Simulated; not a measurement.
# ZnO: a Zn vacancy

Aim: put a Zn vacancy into a supercell of ZnO (P6_3mc host), relax it, and see where its spin, its levels and any extra charge sit.

Program: an electronic-structure code. Level of theory: DFT PBE, scalar-relativistic, plane waves, PAW. These are calculated values, not measurements.

### Step 1. The starting structure

Symmetry: P6_3mc, No. 186, hexagonal system. The conventional cell has a = 3.249 Å, b = 3.249 Å, c = 5.206 Å, α = 90.00°, β = 90.00°, γ = 120.00°. Around Zn (site symmetry 3m) lie 4 O at 1.97 to 1.98 Å. O (site symmetry 3m) is surrounded by 4 Zn at 1.97 to 1.98 Å.

Structure file:

```cif
data_structure
_symmetry_space_group_name_H-M 'P6_3mc'
_symmetry_Int_Tables_number 186
_cell_length_a 3.2493
_cell_length_b 3.2493
_cell_length_c 5.2057
_cell_angle_alpha 90.000
_cell_angle_beta 90.000
_cell_angle_gamma 120.000
_cell_volume 47.60
loop_
_atom_site_label
_atom_site_type_symbol
_atom_site_symmetry_multiplicity
_atom_site_Wyckoff_symbol
_atom_site_fract_x
_atom_site_fract_y
_atom_site_fract_z
_atom_site_occupancy
Zn1 Zn 2 b 0.33333 0.66667 0.50000 1
O1 O 2 b 0.66667 0.33333 0.62099 1
```

The runs take a perfect supercell of 48 atoms; the defect goes to fractional position (0.417, 0.250, 0.167).

### Step 2. The perfect supercell

input.yaml reads:

```yaml
crystal:
  lattice:
    - [-4.873962, 2.813983, 5.205709]
    - [4.873962, -2.813983, 5.205709]
    - [4.873962, 8.44195, -5.205709]
  atoms:
    - { symbol: Zn, position: [0.416666, 0.25, 0.166667] }
    - { symbol: Zn, position: [0.916666, 0.75, 0.166667] }
    - { symbol: Zn, position: [0.75, 0.083334, 0.333333] }
    - { symbol: Zn, position: [0.25, 0.583334, 0.333333] }
    - { symbol: Zn, position: [0.083333, 0.916667, 0.5] }
    - { symbol: Zn, position: [0.583333, 0.416667, 0.5] }
    - { symbol: Zn, position: [0.416666, 0.75, 0.666667] }
    - { symbol: Zn, position: [0.916666, 0.25, 0.666667] }
    - { symbol: Zn, position: [0.75, 0.583334, 0.833333] }
    - { symbol: Zn, position: [0.25, 0.083334, 0.833333] }
    - { symbol: Zn, position: [0.083333, 0.416667, 0.0] }
    - { symbol: Zn, position: [0.583333, 0.916667, 0.0] }
    - { symbol: Zn, position: [0.0, 0.166666, 0.166667] }
    - { symbol: Zn, position: [0.5, 0.666666, 0.166667] }
    - { symbol: Zn, position: [0.333334, 0.0, 0.333333] }
    - { symbol: Zn, position: [0.833334, 0.5, 0.333333] }
    - { symbol: Zn, position: [0.666667, 0.833333, 0.5] }
    - { symbol: Zn, position: [0.166667, 0.333333, 0.5] }
    - { symbol: Zn, position: [0.0, 0.666666, 0.666667] }
    - { symbol: Zn, position: [0.5, 0.166666, 0.666667] }
    - { symbol: Zn, position: [0.333334, 0.5, 0.833333] }
    - { symbol: Zn, position: [0.833334, 0.0, 0.833333] }
    - { symbol: Zn, position: [0.666667, 0.333333, 0.0] }
    - { symbol: Zn, position: [0.166667, 0.833333, 0.0] }
    - { symbol: O, position: [0.189505, 0.356171, 0.166667] }
    - { symbol: O, position: [0.689505, 0.856171, 0.166667] }
    - { symbol: O, position: [0.522839, 0.189505, 0.333333] }
    - { symbol: O, position: [0.022839, 0.689505, 0.333333] }
    - { symbol: O, position: [0.856172, 0.022838, 0.5] }
    - { symbol: O, position: [0.356172, 0.522838, 0.5] }
    - { symbol: O, position: [0.189505, 0.856171, 0.666667] }
    - { symbol: O, position: [0.689505, 0.356171, 0.666667] }
    - { symbol: O, position: [0.522839, 0.689505, 0.833333] }
    - { symbol: O, position: [0.022839, 0.189505, 0.833333] }
    - { symbol: O, position: [0.856172, 0.522838, 0.0] }
    - { symbol: O, position: [0.356172, 0.022838, 0.0] }
    - { symbol: O, position: [0.606171, 0.439505, 0.166667] }
    - { symbol: O, position: [0.106171, 0.939505, 0.166667] }
    - { symbol: O, position: [0.939505, 0.272839, 0.333333] }
    - { symbol: O, position: [0.439505, 0.772839, 0.333333] }
    - { symbol: O, position: [0.272838, 0.106172, 0.5] }
    - { symbol: O, position: [0.772838, 0.606172, 0.5] }
    - { symbol: O, position: [0.606171, 0.939505, 0.666667] }
    - { symbol: O, position: [0.106171, 0.439505, 0.666667] }
    - { symbol: O, position: [0.939505, 0.772839, 0.833333] }
    - { symbol: O, position: [0.439505, 0.272839, 0.833333] }
    - { symbol: O, position: [0.272838, 0.606172, 0.0] }
    - { symbol: O, position: [0.772838, 0.106172, 0.0] }
basis:
  ecutwfc: 420
  fft_grid_basis: typed
kpoints:
  mp_grid: { grid: [2, 2, 2] }
hamiltonian:
  xc: pbe
  pseudopotentials: { kind: paw }
scf:
  occupations: { method: gaussian, width: 0.05 }
output:
  forces: true
  stress: false
  eigenvalues: true
  bader: false
  write_density: true
  volumetric_format: npy
```

Launch:

```console
> dft run input.yaml --threads 8 --pin off --max-ram 16384MiB --backend cpu --events-out ev --progress --plain --runs-dir out
```

Output, cut to the lines that bear on the results:

```text
Warning: the atoms were moved onto the symmetric positions of the space group found under crystal.symmetry.tolerance 1.0e-5 (fractional; no operation is sought that the atoms, as they stand in a round, miss by more than twice it, and no atom is moved by as much as it), and the run uses [...]
Warning: RAYON_NUM_THREADS=8 ignored (pool sized by the plan → 8); use --threads N
[...]
Pseudopotentials: kind: paw
Pseudopotential: Zn, paw, valence charge 12, recommended cutoff 420 eV (normal), Zn.paw
Pseudopotential: O, paw, valence charge 6, recommended cutoff 420 eV (normal), O.paw
Functional definition: PBE
[...]
Crystal: 48 atoms, lattice volume = 571.181 Å³
Basis set: ecut = 420 eV, 11191 PW (Γ), exchange–correlation on 108×108×150 points (8 copies of the dense FFT grid, shifted against one another)
[...]
SCF iter   1: F=—  HF=-93283.938348 eV  |F-HF|=—  |Δ(HF+E_count)|=         —  Δρ=7.29e-4  dr2=1.11e-3  ethr=1.77e-3  ⟨swp⟩=6.0  Hψ=4956  notcnv=0  defer=11
[...]
SCF iter   7: F=-93283.956282 eV  HF=-93283.956282 eV  |F-HF|=4.31e-8  |Δ(HF+E_count)|=   1.83e-6  Δρ=2.30e-6  dr2=3.06e-8  ethr=2.31e-11  ⟨swp⟩=8.0  Hψ=6482  notcnv=0
[...]
SCF converged after 7 iterations
Free energy (F): -93283.956282 eV
[...]
E sigma→0 (E₀):  -93283.956282 eV
Fermi energy:    7.627239 eV
[...]
--- Forces (eV/Å), atoms counted from 1 ---
  atom   1  Zn     0.00005795    -0.00003346    -0.07049855
  atom   2  Zn     0.00005795    -0.00003346    -0.07049855
  atom   3  Zn     0.00005795    -0.00003346    -0.07049855
  atom   4  Zn     0.00005795    -0.00003346    -0.07049855
  atom   5  Zn     0.00005795    -0.00003346    -0.07049855
  atom   6  Zn     0.00005795    -0.00003346    -0.07049855
  atom   7  Zn     0.00005795    -0.00003346    -0.07049855
  atom   8  Zn     0.00005795    -0.00003346    -0.07049855
[...]
--- Band table (eV; the first three rows and the last of 5) ---
[...]
```

Run time: 9 s. Hardware: 8 threads of Arm Neoverse V1, shared host; peak memory 3.5 GiB.

### Step 3. Relaxing the defect cell


input.yaml, as its differences from that of step 2:

```diff
@@ -6,3 +6,2 @@
   atoms:
-    - { symbol: Zn, position: [0.416666, 0.25, 0.166667] }
     - { symbol: Zn, position: [0.916666, 0.75, 0.166667] }
@@ -30,5 +29,5 @@
     - { symbol: Zn, position: [0.166667, 0.833333, 0.0] }
-    - { symbol: O, position: [0.189505, 0.356171, 0.166667] }
+    - { symbol: O, position: [0.1798176988, 0.3634697147, 0.1663291697], spin: 0.5 }
     - { symbol: O, position: [0.689505, 0.856171, 0.166667] }
-    - { symbol: O, position: [0.522839, 0.189505, 0.333333] }
+    - { symbol: O, position: [0.5184319037, 0.1833147409, 0.3336646285], spin: 0.5 }
     - { symbol: O, position: [0.022839, 0.689505, 0.333333] }
@@ -41,4 +40,4 @@
     - { symbol: O, position: [0.856172, 0.522838, 0.0] }
-    - { symbol: O, position: [0.356172, 0.022838, 0.0] }
-    - { symbol: O, position: [0.606171, 0.439505, 0.166667] }
+    - { symbol: O, position: [0.3628928382, 0.0260910707, 0.0006697717], spin: 0.5 }
+    - { symbol: O, position: [0.6096276514, 0.4425760997, 0.1661419391], spin: 0.5 }
     - { symbol: O, position: [0.106171, 0.939505, 0.166667] }
@@ -54,2 +53,4 @@
     - { symbol: O, position: [0.772838, 0.106172, 0.0] }
+magnetization:
+  spin_polarized: true
 basis:
@@ -67,5 +68,10 @@
   stress: false
-  eigenvalues: true
+  eigenvalues: false
   bader: false
-  write_density: true
+  write_density: false
   volumetric_format: npy
+  populations: true
+relax:
+  adjacent_minimum: "off"
+  max_steps: 30
+  f_tol: 0.05
```

Launch:

```console
> dft run input.yaml --threads 8 --pin off --max-ram 16384MiB --backend cpu --events-out ev --progress --plain --runs-dir out
```

Output, cut to the lines that bear on the results:

```text
settings of this run that can trade accuracy for cost: output.eigenvalues: false. Do not mix this run's numbers with those of runs without the same settings; the input reference describes each key
Warning: RAYON_NUM_THREADS=8 ignored (pool sized by the plan → 8); use --threads N
[...]
[... 2 set-up lines as earlier in the session ...]
[...]
    38      O      7.2344     0.0184
    39      O      7.2408     0.0136
    40      O      7.2390     0.0110
    41      O      7.2459     0.0027
    42      O      7.2459     0.0028
    43      O      7.2408     0.0136
    44      O      7.2390     0.0110
    45      O      7.2345     0.0184
    46      O      7.2355     0.0158
  spilling = 0.009387 (of n_electrons = 420.000000)
settings of this run that can trade accuracy for cost: output.eigenvalues: false. Do not mix this run's numbers with those of runs without the same settings; the input reference describes each key
```

Wall time 3.6 min (8 threads of Arm Neoverse V1, shared host); peak memory 5.7 GiB.

| step | energy from step 1 (eV) | largest force component (eV/Å) |
| --- | --- | --- |
| 1 | 0.000 | 0.904 |
| 2 | -0.215 | 0.646 |
| 3 | -0.383 | 0.064 |
| 4 | -0.386 | 0.012 |

[end of part 1 of 3]
